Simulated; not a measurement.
**C3H5BSi: a spread of methods and bases**

Aim: run C3H5BSi under a spread of inputs, and see what each costs and gives.

Computed with an electronic-structure code, Gaussian basis. Level: the settings change from run to run.

## 1. The relaxed structure

An earlier PBE0-D4 in a triple-zeta def2 set relaxation fixed the geometry.

10 atoms, charge 0, spin multiplicity 1.

Atoms are counted from 1 here; the program's logs count them from 0.

Bond lengths: B1–C2 1.419 Å, B1–C3 1.661 Å, B1–H6 1.186 Å, C2–C3 1.383 Å, C2–H7 1.075 Å, C3–C4 1.355 Å, C3–Si5 1.957 Å, C4–Si5 1.760 Å, C4–H8 1.075 Å, Si5–H9 1.483 Å, Si5–H10 1.483 Å. Angles: C2–B1–C3 52.6°, C2–B1–H6 150.9°, C3–B1–H6 156.5°, B1–C2–C3 72.7°, B1–C2–H7 152.7°, C3–C2–H7 134.6°, B1–C3–C2 54.6°, B1–C3–C4 138.9°, B1–C3–Si5 77.9°, C2–C3–C4 166.5°, C2–C3–Si5 132.5°, C4–C3–Si5 61.1°, C3–C4–Si5 76.6°, C3–C4–H8 131.2°, Si5–C4–H8 152.2°, C3–Si5–C4 42.3°, C3–Si5–H9 120.0°, C3–Si5–H10 120.0° and more.

## 2. wB97/pcseg-2

Options: coordinates scaled by 1.25.

in.yaml

```yaml
crystal:
  periodic: [false, false, false]
  atoms:
    - {symbol: B, position_ang: [-1.081174, 0.495698, -1.090099]}
    - {symbol: C, position_ang: [-0.738349, -1.136082, -1.693676]}
    - {symbol: C, position_ang: [0.231838, -0.896593, -0.283545]}
    - {symbol: C, position_ang: [1.305665, -1.033754, 1.019158]}
    - {symbol: Si, position_ang: [0.480885, 0.993031, 1.249238]}
    - {symbol: H, position_ang: [-1.799004, 1.789045, -1.189274]}
    - {symbol: H, position_ang: [-0.906852, -2.148310, -2.561788]}
    - {symbol: H, position_ang: [2.103912, -2.043798, 1.406266]}
    - {symbol: H, position_ang: [-0.875261, 1.399369, 2.445494]}
    - {symbol: H, position_ang: [1.382214, 2.517269, 0.701853]}
basis:
  gaussian: {orbitals: pcseg-2}
hamiltonian: {xc: {name: wB97}}
output: {forces: true}
```

Launch:

```sh
dft run in.yaml --threads 2 --pin off --events-out ev --progress --plain --max-ram 4352MiB
```

Standard output:

```text
Functional definition: wB97
  name "wB97"
  cite "Chai & Head-Gordon, J. Chem. Phys. 128, 084106 (2008) doi:10.1063/1.2834918"
  cite "Becke, J. Chem. Phys. 107, 8554 (1997) doi:10.1063/1.475007"
  parameter omega = 0.4/bohr
  parameter cx1 = 1.13116
  parameter cx2 = -2.74915
  parameter cx3 = 12.0900
  parameter cx4 = -5.71642
  parameter css1 = -2.55352
  parameter css2 = 11.8926
  parameter css3 = -26.9452
  parameter css4 = 17.0927
  parameter cos1 = 3.99051
  parameter cos2 = -17.0066
  parameter cos3 = 1.07292
  parameter cos4 = 8.88211
  # The coefficients of nought are those of the uniform gas.
  exchange = spin_sum(e_x_unif_sr(omega)*poly(b97_u_x, 1, cx1, cx2, cx3, cx4)) + exact_x_lr(omega)
  correlation = spin_sum(e_c_pw_same_spin*poly(b97_u_same, 1, css1, css2, css3, css4))
      + integral(e_c_pw_opposite_spin*poly(b97_u_opposite, 1, cos1, cos2, cos3, cos4))
1176 factors; their error is unknown
382 factors; integrals over basis functions are off by at most 4.6e-5 eV
mean field evaluation 1: about -11726.8357 eV, gradient 3.6e1 eV
mean field evaluation 2: about -11725.6479 eV, gradient 4.4e1 eV
mean field evaluation 4: about -11731.6413 eV, gradient 2.9e0 eV
mean field evaluation 8: about -11731.6770 eV, gradient 1.3e-1 eV
mean field evaluation 16: about -11731.5993 eV, gradient 9.6e-4 eV
mean field -11731.59930043 eV, -431.1283223272 hartree, gradient 8.3e-5 eV, S^2 0.000000; 0 other end points of the search recorded, 0 dependent functions left out
the calculation of the forces begins
reference -11731.59928420 eV, -431.1283217308 hartree; 21, 21 occupied and 203, 203 virtual orbitals, 1176 factors
Total energy: -11731.59928420 eV, -431.1283217308 hartree
Atom 0 at    -1.081174     0.495698    -1.090099 Å, force     0.941822    -3.917526    -1.296367 eV/Å
Atom 1 at    -0.738349    -1.136082    -1.693676 Å, force     1.421268     3.814613     4.288323 eV/Å
Atom 2 at     0.231838    -0.896593    -0.283545 Å, force     0.403550     0.566022     0.884697 eV/Å
Atom 3 at     1.305665    -1.033754     1.019158 Å, force    -3.671321     1.551407    -3.759047 eV/Å
Atom 4 at     0.480885     0.993031     1.249238 Å, force     0.340093    -2.418791    -1.102893 eV/Å
Atom 5 at    -1.799004     1.789045    -1.189274 Å, force     1.961330    -3.417186     0.345476 eV/Å
Atom 6 at    -0.906852    -2.148310    -2.561788 Å, force     0.774143     3.659881     3.353312 eV/Å
Atom 7 at     2.103912    -2.043798     1.406266 Å, force    -2.981766     3.712510    -1.485962 eV/Å
Atom 8 at    -0.875261     1.399369     2.445494 Å, force     2.502405    -0.736719    -2.233450 eV/Å
Atom 9 at     1.382214     2.517269     0.701853 Å, force    -1.691523    -2.814211     1.005911 eV/Å
Dipole moment:     0.012127     0.313877     0.216524 e Å
```

Wall time 8 s (2 threads of AMD EPYC 7B13, shared host).

Largest force 5.913 eV/Å, dipole 1.83 D.

## 3. SVWN5/def2-SVP

Options: the search for lower states set to light.

in.yaml

```yaml
crystal:
  periodic: [false, false, false]
  atoms:
    - {symbol: B, position_ang: [-0.864940, 0.396558, -0.872079]}
    - {symbol: C, position_ang: [-0.590679, -0.908866, -1.354941]}
    - {symbol: C, position_ang: [0.185470, -0.717274, -0.226836]}
    - {symbol: C, position_ang: [1.044532, -0.827003, 0.815327]}
    - {symbol: Si, position_ang: [0.384708, 0.794425, 0.999391]}
    - {symbol: H, position_ang: [-1.439203, 1.431236, -0.951419]}
    - {symbol: H, position_ang: [-0.725481, -1.718648, -2.049430]}
    - {symbol: H, position_ang: [1.683130, -1.635039, 1.125012]}
    - {symbol: H, position_ang: [-0.700209, 1.119495, 1.956395]}
    - {symbol: H, position_ang: [1.105771, 2.013815, 0.561483]}
basis:
  gaussian: {orbitals: def2-SVP}
hamiltonian: {xc: {name: SVWN5}}
scf: {lower_state_search: light}
output: {forces: true}
```

Same command.

Standard output:

```text
Functional definition: SVWN5
  name "SVWN5"
  cite "Dirac, Proc. Camb. Phil. Soc. 26, 376 (1930) doi:10.1017/S0305004100016108"
  cite "Slater, Phys. Rev. 81, 385 (1951) doi:10.1103/PhysRev.81.385"
  cite "Vosko, Wilk & Nusair, Can. J. Phys. 58, 1200 (1980) doi:10.1139/p80-159"
  exchange = slater_x
  correlation = vwn5_c
1114 factors; their error is unknown
mean field evaluation 1: about -11656.9177 eV, gradient 6.6e1 eV
mean field evaluation 2: about -11605.2899 eV, gradient 1.4e2 eV
mean field evaluation 4: about -11668.5687 eV, gradient 1.6e1 eV
mean field evaluation 8: about -11669.2070 eV, gradient 1.1e-1 eV
mean field evaluation 16: about -11669.1485 eV, gradient 2.4e-4 eV
mean field -11669.14847870 eV, -428.8332969594 hartree, gradient 3.8e-5 eV, S^2 0.000000; 0 other end points of the search recorded, 0 dependent functions left out
the calculation of the forces begins
reference -11669.14851182 eV, -428.8332981763 hartree; 21, 21 occupied and 78, 78 virtual orbitals, 1114 factors
Total energy: -11669.14851182 eV, -428.8332981763 hartree
Atom 0 at    -0.864940     0.396558    -0.872079 Å, force     0.286502    -0.060090     0.329525 eV/Å
Atom 1 at    -0.590679    -0.908866    -1.354941 Å, force     0.075548     0.065392     0.140533 eV/Å
Atom 2 at     0.185470    -0.717274    -0.226836 Å, force    -0.045329     0.014960    -0.049949 eV/Å
Atom 3 at     1.044532    -0.827003     0.815327 Å, force    -0.173876     0.076887    -0.177085 eV/Å
Atom 4 at     0.384708     0.794425     0.999391 Å, force    -0.100888     0.142301    -0.033402 eV/Å
Atom 5 at    -1.439203     1.431236    -0.951419 Å, force    -0.285677     0.504720    -0.046723 eV/Å
Atom 6 at    -0.725481    -1.718648    -2.049430 Å, force    -0.123011    -0.553703    -0.513223 eV/Å
Atom 7 at     1.683130    -1.635039     1.125012 Å, force     0.477843    -0.539271     0.271496 eV/Å
Atom 8 at    -0.700209     1.119495     1.956395 Å, force    -0.294472     0.056789     0.224137 eV/Å
Atom 9 at     1.105771     2.013815     0.561483 Å, force     0.183360     0.292014    -0.145309 eV/Å
Dipole moment:     0.068722     0.054151     0.123283 e Å
```

Wall time 0.85 s (2 threads of AMD EPYC 7B13, shared host).

Largest force 0.770 eV/Å, dipole 0.73 D.

## 4. PBE0/x2c-TZVPPall

This run has multiplicity 3, atoms shaken by 0.08 Å, finite nuclei, D3(BJ) with three-body dispersion, high accuracy.

in.yaml

```yaml
crystal:
  periodic: [false, false, false]
  atoms:
    - {symbol: B, position_ang: [-0.831903, 0.348353, -0.888891]}
    - {symbol: C, position_ang: [-0.662455, -0.944158, -1.467864]}
    - {symbol: C, position_ang: [0.217377, -0.722809, -0.305791]}
    - {symbol: C, position_ang: [0.910844, -0.912316, 0.925969]}
    - {symbol: Si, position_ang: [0.404397, 0.749033, 1.032342]}
    - {symbol: H, position_ang: [-1.326657, 1.302736, -0.780201]}
    - {symbol: H, position_ang: [-0.657478, -1.672240, -2.001047]}
    - {symbol: H, position_ang: [1.620421, -1.716543, 0.965085]}
    - {symbol: H, position_ang: [-0.756101, 1.118392, 1.930264]}
    - {symbol: H, position_ang: [1.179468, 1.856775, 0.633920]}
basis:
  gaussian: {orbitals: x2c-TZVPPall, nuclear_model: gaussian}
magnetization: {spin_polarized: true, initial_magnetization: 2}
hamiltonian: {xc: {name: PBE0}, dispersion: d3bjatm}
accuracy: high
output: {forces: true}
```

Launched as before.

Standard output:

```text
Functional definition: PBE0
  name "PBE0"
  cite "Adamo & Barone, J. Chem. Phys. 110, 6158 (1999) doi:10.1063/1.478522"
  cite "Perdew, Burke & Ernzerhof, Phys. Rev. Lett. 77, 3865 (1996) doi:10.1103/PhysRevLett.77.3865"
  parent pbe
  parameter a = 0.25
  parameter kappa = 0.804
  parameter beta = 0.06672455060314922
  exchange = (1 - a)*pbe_x(kappa = kappa, mu = beta*pi^2/3) + a*exact_x
  correlation = pbe_c(beta = beta)
4052 factors; integrals over basis functions are off by at most 6.0e-9 eV
mean field evaluation 1: about -11737.4561 eV, gradient 4.7e1 eV
mean field evaluation 2: about -11691.2067 eV, gradient 9.6e1 eV
mean field evaluation 4: about -11748.9704 eV, gradient 8.1e0 eV
mean field evaluation 8: about -11749.3991 eV, gradient 6.2e-1 eV
mean field evaluation 16: about -11749.4159 eV, gradient 4.9e-2 eV
mean field evaluation 32: about -11749.4163 eV, gradient 1.5e-4 eV
mean field -11749.41631130 eV, -431.7830854000 hartree, gradient 6.9e-8 eV, S^2 2.011249; 4 other end points of the search recorded, 0 dependent functions left out
the calculation of the forces begins
reference -11749.41631451 eV, -431.7830855177 hartree; 22, 20 occupied and 214, 216 virtual orbitals, 4052 factors
Total energy: -11749.62334673 eV, -431.7906938117 hartree
Relativity: scalar
Atom 0 at    -0.831903     0.348353    -0.888891 Å, force     2.501192    -1.109321     1.616701 eV/Å
Atom 1 at    -0.662455    -0.944158    -1.467864 Å, force     0.579362     5.104940     5.917504 eV/Å
Atom 2 at     0.217377    -0.722809    -0.305791 Å, force    -1.528010     2.987614    -0.326500 eV/Å
Atom 3 at     0.910844    -0.912316     0.925969 Å, force     0.603929    -2.170885    -0.252799 eV/Å
Atom 4 at     0.404397     0.749033     1.032342 Å, force    -2.127313    -0.404487    -0.651183 eV/Å
Atom 5 at    -1.326657     1.302736    -0.780201 Å, force    -1.771914     2.959643     0.105563 eV/Å
Atom 6 at    -0.657478    -1.672240    -2.001047 Å, force    -0.145307    -8.265957    -6.717839 eV/Å
Atom 7 at     1.620421    -1.716543     0.965085 Å, force     0.383602     0.006617     0.645214 eV/Å
Atom 8 at    -0.756101     1.118392     1.930264 Å, force     0.540458    -0.172792    -0.185350 eV/Å
Atom 9 at     1.179468     1.856775     0.633920 Å, force     0.964000     1.064629    -0.151310 eV/Å
Dipole moment:     0.183927     0.142042     0.277613 e Å
```

It took 55 s on 2 threads of AMD EPYC 7B13, shared host; peak memory 1.8 GiB.

Largest force 10.653 eV/Å, dipole 1.74 D, ⟨S²⟩ 2.011.

## 5. PBE/aug-cc-pVTZ

Options: charge +1, multiplicity 2, D3(BJ) with three-body dispersion.

in.yaml

```yaml
crystal:
  periodic: [false, false, false]
  atoms:
    - {symbol: B, position_ang: [-0.864940, 0.396558, -0.872079]}
    - {symbol: C, position_ang: [-0.590679, -0.908866, -1.354941]}
    - {symbol: C, position_ang: [0.185470, -0.717274, -0.226836]}
    - {symbol: C, position_ang: [1.044532, -0.827003, 0.815327]}
    - {symbol: Si, position_ang: [0.384708, 0.794425, 0.999391]}
    - {symbol: H, position_ang: [-1.439203, 1.431236, -0.951419]}
    - {symbol: H, position_ang: [-0.725481, -1.718648, -2.049430]}
    - {symbol: H, position_ang: [1.683130, -1.635039, 1.125012]}
    - {symbol: H, position_ang: [-0.700209, 1.119495, 1.956395]}
    - {symbol: H, position_ang: [1.105771, 2.013815, 0.561483]}
basis:
  gaussian: {orbitals: aug-cc-pVTZ}
total_charge: 1
magnetization: {spin_polarized: true, initial_magnetization: 1}
hamiltonian: {xc: {name: PBE}, dispersion: d3bjatm}
```

Launched as before.

Standard output:

```text
Functional definition: PBE
  name "PBE"
  cite "Perdew, Burke & Ernzerhof, Phys. Rev. Lett. 77, 3865 (1996) doi:10.1103/PhysRevLett.77.3865"
  parent pbe
  parameter kappa = 0.804
  parameter beta = 0.06672455060314922
  exchange = pbe_x(kappa = kappa, mu = beta*pi^2/3)
  correlation = pbe_c(beta = beta)
1480 factors; their error is unknown
mean field evaluation 1: about -11692.9366 eV, gradient 7.6e1 eV
mean field evaluation 2: about -11356.7093 eV, gradient 2.2e2 eV
mean field evaluation 4: about -11720.9774 eV, gradient 3.1e1 eV
mean field evaluation 8: about -11727.1240 eV, gradient 3.7e-1 eV
mean field evaluation 16: about -11727.0886 eV, gradient 6.5e-4 eV
mean field -11727.08859553 eV, -430.9625569797 hartree, gradient 1.7e-5 eV, S^2 0.757425; 0 other end points of the search recorded, 0 dependent functions left out
reference -11727.08864965 eV, -430.9625589683 hartree; 21, 20 occupied and 328, 329 virtual orbitals, 1480 factors
Total energy: -11727.32145164 eV, -430.9711142839 hartree
```

It took 11 s on 2 threads of AMD EPYC 7B13, shared host; peak memory 0.71 GiB.

⟨S²⟩ 0.757.

## 6. PBE0/pcseg-2

Set apart from the defaults: multiplicity 3.

Edit in.yaml of step 5 so:

```diff
@@ -14,5 +14,5 @@
 basis:
-  gaussian: {orbitals: aug-cc-pVTZ}
-total_charge: 1
-magnetization: {spin_polarized: true, initial_magnetization: 1}
-hamiltonian: {xc: {name: PBE}, dispersion: d3bjatm}
+  gaussian: {orbitals: pcseg-2}
+magnetization: {spin_polarized: true, initial_magnetization: 2}
+hamiltonian: {xc: {name: PBE0}}
+output: {forces: true}
```

Launched as before.

Standard output:

```text
Functional definition: PBE0
  name "PBE0"
  cite "Adamo & Barone, J. Chem. Phys. 110, 6158 (1999) doi:10.1063/1.478522"
  cite "Perdew, Burke & Ernzerhof, Phys. Rev. Lett. 77, 3865 (1996) doi:10.1103/PhysRevLett.77.3865"
  parent pbe
  parameter a = 0.25
  parameter kappa = 0.804
  parameter beta = 0.06672455060314922
  exchange = (1 - a)*pbe_x(kappa = kappa, mu = beta*pi^2/3) + a*exact_x
  correlation = pbe_c(beta = beta)
1213 factors; their error is unknown
mean field evaluation 1: about -11717.8293 eV, gradient 5.2e1 eV
mean field evaluation 2: about -11662.4108 eV, gradient 1.1e2 eV
mean field evaluation 4: about -11731.8521 eV, gradient 7.3e0 eV
mean field evaluation 8: about -11732.2116 eV, gradient 1.5e0 eV
mean field evaluation 16: about -11732.7072 eV, gradient 7.4e-4 eV
mean field evaluation 32: about -11731.9273 eV, gradient 7.4e0 eV
mean field -11732.70722425 eV, -431.1690377766 hartree, gradient 1.8e-5 eV, S^2 2.037040; 7 other end points of the search recorded, 0 dependent functions left out
the calculation of the forces begins
reference -11732.70726962 eV, -431.1690394440 hartree; 22, 20 occupied and 202, 204 virtual orbitals, 1213 factors
Total energy: -11732.70726962 eV, -431.1690394440 hartree
Atom 0 at    -0.864940     0.396558    -0.872079 Å, force    -0.655381     5.213577     2.491436 eV/Å
Atom 1 at    -0.590679    -0.908866    -1.354941 Å, force     1.593403    -5.593078    -1.525835 eV/Å
Atom 2 at     0.185470    -0.717274    -0.226836 Å, force    -1.079365     0.253494    -1.215884 eV/Å
Atom 3 at     1.044532    -0.827003     0.815327 Å, force     0.780449    -1.037393     0.344404 eV/Å
Atom 4 at     0.384708     0.794425     0.999391 Å, force    -1.522980     1.579272    -0.970698 eV/Å
Atom 5 at    -1.439203     1.431236    -0.951419 Å, force     0.122023    -0.037159     0.142892 eV/Å
Atom 6 at    -0.725481    -1.718648    -2.049430 Å, force     0.069461     0.002627     0.084568 eV/Å
Atom 7 at     1.683130    -1.635039     1.125012 Å, force     0.061496    -0.124197    -0.001280 eV/Å
Atom 8 at    -0.700209     1.119495     1.956395 Å, force     0.320797    -0.124947     0.317295 eV/Å
Atom 9 at     1.105771     2.013815     0.561483 Å, force     0.310095    -0.132196     0.333101 eV/Å
Dipole moment:     0.452408    -0.255258     0.422558 e Å
```

Wall time 16 s (2 threads of AMD EPYC 7B13, shared host); peak memory 0.68 GiB.

Largest force 6.012 eV/Å, dipole 3.22 D, ⟨S²⟩ 2.037.

## 7. wPBEh/def2-TZVPP

Options: coordinates scaled by 1.12.

in.yaml

```yaml
crystal:
  periodic: [false, false, false]
  atoms:
    - {symbol: B, position_ang: [-0.968732, 0.444145, -0.976729]}
    - {symbol: C, position_ang: [-0.661560, -1.017930, -1.517534]}
    - {symbol: C, position_ang: [0.207727, -0.803347, -0.254057]}
    - {symbol: C, position_ang: [1.169876, -0.926244, 0.913166]}
    - {symbol: Si, position_ang: [0.430873, 0.889756, 1.119317]}
    - {symbol: H, position_ang: [-1.611908, 1.602985, -1.065590]}
    - {symbol: H, position_ang: [-0.812539, -1.924886, -2.295362]}
    - {symbol: H, position_ang: [1.885105, -1.831243, 1.260014]}
    - {symbol: H, position_ang: [-0.784234, 1.253835, 2.191163]}
    - {symbol: H, position_ang: [1.238464, 2.255473, 0.628861]}
basis:
  gaussian: {orbitals: def2-TZVPP}
hamiltonian: {xc: {name: wPBEh}}
output: {forces: true}
```

The command is unchanged.

Standard output:

```text
Functional definition: wPBEh
  name "wPBEh"
  cite "Heyd, Scuseria & Ernzerhof, J. Chem. Phys. 118, 8207 (2003) doi:10.1063/1.1564060"
  cite "Krukau, Vydrov, Izmaylov & Scuseria, J. Chem. Phys. 125, 224106 (2006) doi:10.1063/1.2404663"
  cite "Heyd & Scuseria, J. Chem. Phys. 120, 7274 (2004) doi:10.1063/1.1668634"
  cite "Ernzerhof & Perdew, J. Chem. Phys. 109, 3313 (1998) doi:10.1063/1.476928"
  cite "Perdew, Burke & Ernzerhof, Phys. Rev. Lett. 77, 3865 (1996) doi:10.1103/PhysRevLett.77.3865"
  parent pbe
  parameter a = 0.25
  parameter omega = 0.11/bohr
  exchange = wpbe_x - a*pbe_x_sr(omega) + a*exact_x_sr(omega)
  correlation = pbe_c
1295 factors; their error is unknown
117 factors; integrals over basis functions are off by at most 5.7e-7 eV
mean field evaluation 1: about -11725.2503 eV, gradient 5.5e1 eV
mean field evaluation 2: about -11683.8761 eV, gradient 1.2e2 eV
mean field evaluation 4: about -11733.4237 eV, gradient 1.2e1 eV
mean field evaluation 8: about -11733.8345 eV, gradient 1.6e-1 eV
mean field evaluation 16: about -11733.8596 eV, gradient 8.1e-4 eV
mean field -11733.85963647 eV, -431.2113881447 hartree, gradient 3.9e-5 eV, S^2 0.000000; 0 other end points of the search recorded, 0 dependent functions left out
the calculation of the forces begins
reference -11733.85968328 eV, -431.2113898647 hartree; 21, 21 occupied and 215, 215 virtual orbitals, 1295 factors
Total energy: -11733.85968328 eV, -431.2113898647 hartree
Atom 0 at    -0.968732     0.444145    -0.976729 Å, force     0.673238    -2.736690    -0.886692 eV/Å
Atom 1 at    -0.661560    -1.017930    -1.517534 Å, force     1.189889     2.709815     3.279944 eV/Å
Atom 2 at     0.207727    -0.803347    -0.254057 Å, force     0.324314     0.288093     0.603688 eV/Å
Atom 3 at     1.169876    -0.926244     0.913166 Å, force    -2.798745     1.247747    -2.824429 eV/Å
Atom 4 at     0.430873     0.889756     1.119317 Å, force     0.283351    -1.888148    -0.836096 eV/Å
Atom 5 at    -1.611908     1.602985    -1.065590 Å, force     1.273987    -2.230551     0.217087 eV/Å
Atom 6 at    -0.812539    -1.924886    -2.295362 Å, force     0.509585     2.452034     2.235506 eV/Å
Atom 7 at     1.885105    -1.831243     1.260014 Å, force    -1.992106     2.484941    -0.990557 eV/Å
Atom 8 at    -0.784234     1.253835     2.191163 Å, force     1.618741    -0.494386    -1.442289 eV/Å
Atom 9 at     1.238464     2.255473     0.628861 Å, force    -1.082254    -1.832858     0.643837 eV/Å
Dipole moment:     0.043541     0.148908     0.151456 e Å
```

It took 5.5 s on 2 threads of AMD EPYC 7B13, shared host; peak memory 0.65 GiB.

Largest force 4.418 eV/Å, dipole 1.04 D.

(Continued in part 2 of 2.)
